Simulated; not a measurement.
# C₄H₉AlF₂: a spread of methods and bases, part 2 of 2

Gaussian basis; the settings change from run to run. The steps go on from the part before.

### Step 6. RPA/def2-TZVPP

This run has atoms shaken by 0.08 Å.

in.yaml

```yaml
crystal:
  periodic: [false, false, false]
  atoms:
    - {symbol: C, position_ang: [0.280684, 0.702793, 1.253693]}
    - {symbol: C, position_ang: [0.100891, 0.004574, -0.075113]}
    - {symbol: C, position_ang: [1.039664, -1.091263, -0.319764]}
    - {symbol: C, position_ang: [-1.357986, -0.694830, 0.032960]}
    - {symbol: Al, position_ang: [0.035216, 1.412797, -1.399359]}
    - {symbol: F, position_ang: [-1.066160, 2.537454, -1.289170]}
    - {symbol: F, position_ang: [0.932579, 1.235780, -2.756638]}
    - {symbol: H, position_ang: [0.506735, -0.018073, 2.312381]}
    - {symbol: H, position_ang: [-0.379191, 1.465632, 1.614887]}
    - {symbol: H, position_ang: [1.210382, 1.110452, 1.167896]}
    - {symbol: H, position_ang: [0.944108, -1.731386, -1.253522]}
    - {symbol: H, position_ang: [1.151565, -1.929919, 0.447209]}
    - {symbol: H, position_ang: [2.123905, -0.547727, -0.413291]}
    - {symbol: H, position_ang: [-1.687714, -1.200984, -0.762640]}
    - {symbol: H, position_ang: [-1.433000, -1.500290, 1.068700]}
    - {symbol: H, position_ang: [-2.269909, 0.005465, 0.176470]}
basis:
  gaussian: {orbitals: def2-TZVPP}
hamiltonian: {xc: {name: HF}}
correlation: {method: rpa}
```

On the command line:

```console
> dft run in.yaml --threads 4 --pin off --events-out ev --progress --plain --max-ram 11315MiB
```

Log:

```text
Functional definition: HF
  name "HF"
  cite "Fock, Z. Phys. 61, 126 (1930) doi:10.1007/BF01340294"
  parent pbe
  exchange = exact_x
  correlation = 0
2109 factors; integrals over basis functions are off by at most 9.6e-4 eV
mean field evaluation 1: about -16258.5343 eV, gradient 5.3e1 eV
mean field evaluation 2: about -16258.7638 eV, gradient 5.4e1 eV
mean field evaluation 4: about -16264.9272 eV, gradient 4.5e0 eV
mean field evaluation 8: about -16265.0279 eV, gradient 2.9e-1 eV
mean field -16265.02832298 eV, -597.7287660374 hartree, gradient 3.2e-6 eV, S^2 0.000000; 0 other end points of the search recorded, 0 dependent functions left out
11 core orbitals not correlated: weight in the atoms' cores, before any rotation towards them, 1.000 or more for the frozen orbitals, at most 0.000 for the correlated occupied ones
reference -16265.02832298 eV, -597.7287660374 hartree; 21, 21 occupied and 322, 322 virtual orbitals, 2109 factors
Total energy: -16306.86528093 eV, -599.2662458837 hartree
```

Wall time 16 s (4 threads of Arm Neoverse V1, shared host); peak memory 1.3 GiB.

### Step 7. r2SCAN50/pcseg-2

This run has unrestricted orbitals, D4 dispersion, high accuracy.

in.yaml

```yaml
crystal:
  periodic: [false, false, false]
  atoms:
    - {symbol: C, position_ang: [0.358455, 0.684947, 1.314691]}
    - {symbol: C, position_ang: [0.012934, -0.017566, -0.002261]}
    - {symbol: C, position_ang: [1.069032, -1.076406, -0.311655]}
    - {symbol: C, position_ang: [-1.359221, -0.683290, 0.139713]}
    - {symbol: Al, position_ang: [-0.078425, 1.326311, -1.426322]}
    - {symbol: F, position_ang: [-1.165297, 2.560544, -1.345500]}
    - {symbol: F, position_ang: [0.901238, 1.304014, -2.748796]}
    - {symbol: H, position_ang: [0.365151, -0.046663, 2.134207]}
    - {symbol: H, position_ang: [-0.369840, 1.458014, 1.575818]}
    - {symbol: H, position_ang: [1.349446, 1.148998, 1.291904]}
    - {symbol: H, position_ang: [0.854669, -1.616647, -1.237665]}
    - {symbol: H, position_ang: [1.105025, -1.816204, 0.499389]}
    - {symbol: H, position_ang: [2.069886, -0.647085, -0.407667]}
    - {symbol: H, position_ang: [-1.647711, -1.238719, -0.758095]}
    - {symbol: H, position_ang: [-1.337808, -1.402763, 0.969611]}
    - {symbol: H, position_ang: [-2.150335, 0.039916, 0.356827]}
basis:
  gaussian: {orbitals: pcseg-2}
magnetization: {spin_polarized: true, initial_magnetization: 0}
hamiltonian: {xc: {name: r2SCAN50}, dispersion: d4}
accuracy: high
```

The command is unchanged.

Log (excerpt; [...] marks lines left out):

```text
Functional definition: r2SCAN50
  name "r2SCAN50"
  cite "Bursch, Neugebauer, Ehlert & Grimme, J. Chem. Phys. 156, 134105 (2022) doi:10.1063/5.0086040"
  cite "Furness, Kaplan, Ning, Perdew & Sun, J. Phys. Chem. Lett. 11, 8208 (2020) doi:10.1021/acs.jpclett.0c02405"
  cite "Furness, Kaplan, Ning, Perdew & Sun, J. Phys. Chem. Lett. 11, 9248 (2020) doi:10.1021/acs.jpclett.0c03077"
  parent r2scan
[...]
6337 factors; integrals over basis functions are off by at most 2.7e-8 eV
[...]
mean field -16326.39177424 eV, -599.9838312775 hartree, gradient 3.5e-8 eV, S^2 0.000000; 0 other end points of the search recorded, 0 dependent functions left out
reference -16326.39177723 eV, -599.9838313872 hartree; 32, 32 occupied and 308, 308 virtual orbitals, 6337 factors
Total energy: -16326.51177957 eV, -599.9882413922 hartree
```

Run time: 100 s. Hardware: 4 threads of Arm Neoverse V1, shared host; peak memory 4.9 GiB.

⟨S²⟩ 0.000.

### Step 8. B3LYP/6-31++G**

Options: a grid of angular degree 23.

in.yaml: that of step 7 with these lines changed.

```diff
@@ -20,5 +20,4 @@
 basis:
-  gaussian: {orbitals: pcseg-2}
-magnetization: {spin_polarized: true, initial_magnetization: 0}
-hamiltonian: {xc: {name: r2SCAN50}, dispersion: d4}
-accuracy: high
+  gaussian: {orbitals: "6-31++G**", final_grid: {core_spheres: 8, valence_spheres: 7, degree: 23}}
+hamiltonian: {xc: {name: B3LYP}}
+output: {forces: true}
```

The command is unchanged.

Log (excerpt; [...] marks lines left out):

```text
Functional definition: B3LYP
  name "B3LYP"
  cite "Stephens, Devlin, Chabalowski & Frisch, J. Phys. Chem. 98, 11623 (1994) doi:10.1021/j100096a001"
  cite "Becke, Phys. Rev. A 38, 3098 (1988) doi:10.1103/PhysRevA.38.3098"
  cite "Lee, Yang & Parr, Phys. Rev. B 37, 785 (1988) doi:10.1103/PhysRevB.37.785"
  cite "Vosko, Wilk & Nusair, Can. J. Phys. 58, 1200 (1980) doi:10.1139/p80-159"
[...]
1670 factors; integrals over basis functions are off by at most 1.1e-3 eV
[...]
mean field -16331.09024192 eV, -600.1564967800 hartree, gradient 1.4e-5 eV, S^2 0.000000; 0 other end points of the search recorded, 0 dependent functions left out
[...]
reference -16331.09065883 eV, -600.1565121013 hartree; 32, 32 occupied and 159, 159 virtual orbitals, 1670 factors
Total energy: -16331.09065883 eV, -600.1565121013 hartree
[...]
Atom 6 at     0.901238     1.304014    -2.748796 Å, force     0.457315    -0.004872    -0.620328 eV/Å
Atom 7 at     0.365151    -0.046663     2.134207 Å, force     0.011639    -0.039966     0.092332 eV/Å
Atom 8 at    -0.369840     1.458014     1.575818 Å, force    -0.043652     0.072149     0.056164 eV/Å
Atom 9 at     1.349446     1.148998     1.291904 Å, force     0.083649     0.044476     0.023343 eV/Å
Atom 10 at     0.854669    -1.616647    -1.237665 Å, force    -0.004780    -0.061521    -0.072182 eV/Å
Atom 11 at     1.105025    -1.816204     0.499389 Å, force     0.029701    -0.082288     0.053472 eV/Å
Atom 12 at     2.069886    -0.647085    -0.407667 Å, force     0.094875     0.013830    -0.006912 eV/Å
Atom 13 at    -1.647711    -1.238719    -0.758095 Å, force    -0.044064    -0.059043    -0.067029 eV/Å
Atom 14 at    -1.337808    -1.402763     0.969611 Å, force    -0.029374    -0.071703     0.065291 eV/Å
Atom 15 at    -2.150335     0.039916     0.356827 Å, force    -0.090809     0.033520     0.023029 eV/Å
Dipole moment:     0.026400    -0.351127     0.367124 e Å
```

Run time: 4.2 s. Hardware: 4 threads of Arm Neoverse V1, shared host.

Largest force 0.771 eV/Å, dipole 2.44 D.

### Step 9. BHLYP/cc-pVTZ

Options: unrestricted orbitals, density fitting with def2-universal-jkfit, D4 dispersion, the search for lower states set to full.

in.yaml: that of step 8 with these lines changed.

```diff
@@ -20,4 +20,5 @@
 basis:
-  gaussian: {orbitals: "6-31++G**", final_grid: {core_spheres: 8, valence_spheres: 7, degree: 23}}
-hamiltonian: {xc: {name: B3LYP}}
-output: {forces: true}
+  gaussian: {orbitals: cc-pVTZ, fitting: {mean_field: def2-universal-jkfit}}
+magnetization: {spin_polarized: true, initial_magnetization: 0}
+hamiltonian: {xc: {name: BHLYP}, dispersion: d4}
+scf: {lower_state_search: full}
```

Launched as before.

Log:

```text
Functional definition: BHLYP
  name "BHLYP"
  cite "Becke, J. Chem. Phys. 98, 1372 (1993) doi:10.1063/1.464304"
  cite "Becke, Phys. Rev. A 38, 3098 (1988) doi:10.1103/PhysRevA.38.3098"
  cite "Lee, Yang & Parr, Phys. Rev. B 37, 785 (1988) doi:10.1103/PhysRevB.37.785"
  parameter a = 0.5
  exchange = (1 - a)*b88_x + a*exact_x
  correlation = lyp_c
744 factors; integrals over basis functions are off by at most 9.3e-1 eV
mean field evaluation 1: about -16318.7843 eV, gradient 5.2e1 eV
mean field evaluation 2: about -16318.7904 eV, gradient 5.2e1 eV
mean field evaluation 4: about -16329.2297 eV, gradient 4.4e0 eV
mean field evaluation 8: about -16329.2952 eV, gradient 1.2e-1 eV
mean field evaluation 16: about -16329.2952 eV, gradient 2.4e-5 eV
mean field -16329.29523736 eV, -600.0905315790 hartree, gradient 2.4e-5 eV, S^2 0.000000; 0 other end points of the search recorded, 0 dependent functions left out
reference -16329.29545253 eV, -600.0905394864 hartree; 32, 32 occupied and 308, 308 virtual orbitals, 744 factors
Total energy: -16329.72033470 eV, -600.1061536184 hartree
```

It took 11 s on 4 threads of Arm Neoverse V1, shared host.

⟨S²⟩ 0.000.

### Step 10. rPW86-PBE/def2-mTZVP

in.yaml: that of step 9 with these lines changed.

```diff
@@ -20,5 +20,4 @@
 basis:
-  gaussian: {orbitals: cc-pVTZ, fitting: {mean_field: def2-universal-jkfit}}
-magnetization: {spin_polarized: true, initial_magnetization: 0}
-hamiltonian: {xc: {name: BHLYP}, dispersion: d4}
-scf: {lower_state_search: full}
+  gaussian: {orbitals: def2-mTZVP}
+hamiltonian: {xc: {name: rPW86-PBE}}
+output: {forces: true}
```

Launched as before.

Log (excerpt; [...] marks lines left out):

```text
Functional definition: rPW86-PBE
  name "rPW86-PBE"
  cite "Murray, Lee & Langreth, J. Chem. Theory Comput. 5, 2754 (2009) doi:10.1021/ct900365q"
  cite "Perdew, Burke & Ernzerhof, Phys. Rev. Lett. 77, 3865 (1996) doi:10.1103/PhysRevLett.77.3865"
  parent pbe
[...]
1649 factors; their error is unknown
[...]
mean field -16359.56720297 eV, -601.2030057963 hartree, gradient 3.2e-5 eV, S^2 0.000000; 0 other end points of the search recorded, 0 dependent functions left out
[...]
reference -16359.56733981 eV, -601.2030108251 hartree; 32, 32 occupied and 131, 131 virtual orbitals, 1649 factors
Total energy: -16359.56733981 eV, -601.2030108251 hartree
Atom 0 at     0.358455     0.684947     1.314691 Å, force     0.048901     0.148562     0.143100 eV/Å
Atom 1 at     0.012934    -0.017566    -0.002261 Å, force     0.007606    -0.015963     0.007327 eV/Å
[...]
Atom 6 at     0.901238     1.304014    -2.748796 Å, force     0.506674    -0.018464    -0.675530 eV/Å
Atom 7 at     0.365151    -0.046663     2.134207 Å, force     0.008168    -0.081694     0.132809 eV/Å
Atom 8 at    -0.369840     1.458014     1.575818 Å, force    -0.075489     0.103690     0.068252 eV/Å
Atom 9 at     1.349446     1.148998     1.291904 Å, force     0.127505     0.071587     0.030376 eV/Å
Atom 10 at     0.854669    -1.616647    -1.237665 Å, force    -0.002937    -0.093780    -0.117505 eV/Å
Atom 11 at     1.105025    -1.816204     0.499389 Å, force     0.024293    -0.115790     0.100046 eV/Å
Atom 12 at     2.069886    -0.647085    -0.407667 Å, force     0.146374     0.025721    -0.015108 eV/Å
Atom 13 at    -1.647711    -1.238719    -0.758095 Å, force    -0.067620    -0.084352    -0.104647 eV/Å
Atom 14 at    -1.337808    -1.402763     0.969611 Å, force    -0.024891    -0.107429     0.111481 eV/Å
Atom 15 at    -2.150335     0.039916     0.356827 Å, force    -0.126520     0.063495     0.032774 eV/Å
Dipole moment:     0.024970    -0.346223     0.363856 e Å
```

It took 7 s on 4 threads of Arm Neoverse V1, shared host.

Largest force 0.845 eV/Å, dipole 2.42 D.

### Step 11. All runs side by side

```
               level  charge  multiplicity  geometry  functions  energy (eV)   time
  wB97X-V/def2-TZVPD       0             1    scaled        352   -16326.969   37 s
      HSE06/def2-SVP       0             1   relaxed        147   -16306.490   12 s
     B2PLYP/def2-SVP      -1             2   relaxed        147   -16306.656   14 s
       wPBEh/pcseg-2       0             1   relaxed        340   -16322.130   12 s
      RPA/def2-TZVPP       0             1    shaken        354   -16306.865   16 s
    r2SCAN50/pcseg-2       0             1   relaxed        340   -16326.512  100 s
     B3LYP/6-31++G**       0             1   relaxed        191   -16331.091  4.2 s
       BHLYP/cc-pVTZ       0             1   relaxed        340   -16329.720   11 s
rPW86-PBE/def2-mTZVP       0             1   relaxed        163   -16359.567    7 s
```

### Step 12. What came out

The summary covers parts 1 to 2.

| quantity | value |
| --- | --- |
| runs | 9 |
| quickest | B3LYP/6-31++G**, 4.2 s |
| slowest | r2SCAN50/pcseg-2, 100 s |
| spread of total energies, same state and geometry | 53.1 eV |
| dipole, same state and geometry | 2.27 to 2.44 D |

What this shows: Run time spans a factor of 24, from B3LYP/6-31++G** to r2SCAN50/pcseg-2. The jobs differ in tasks and options as well as level. The totals spread over 53 eV; they can't be compared across methods or bases. At the PBE0-D4/def2-TZVP geometry and in the same state, the sound runs without point charges leave forces up to 0.84 eV/Å (rPW86-PBE/def2-mTZVP), against 6.1 eV/Å where the atoms were moved. At that geometry and state the dipole changes by 8 % between the lowest and highest value.
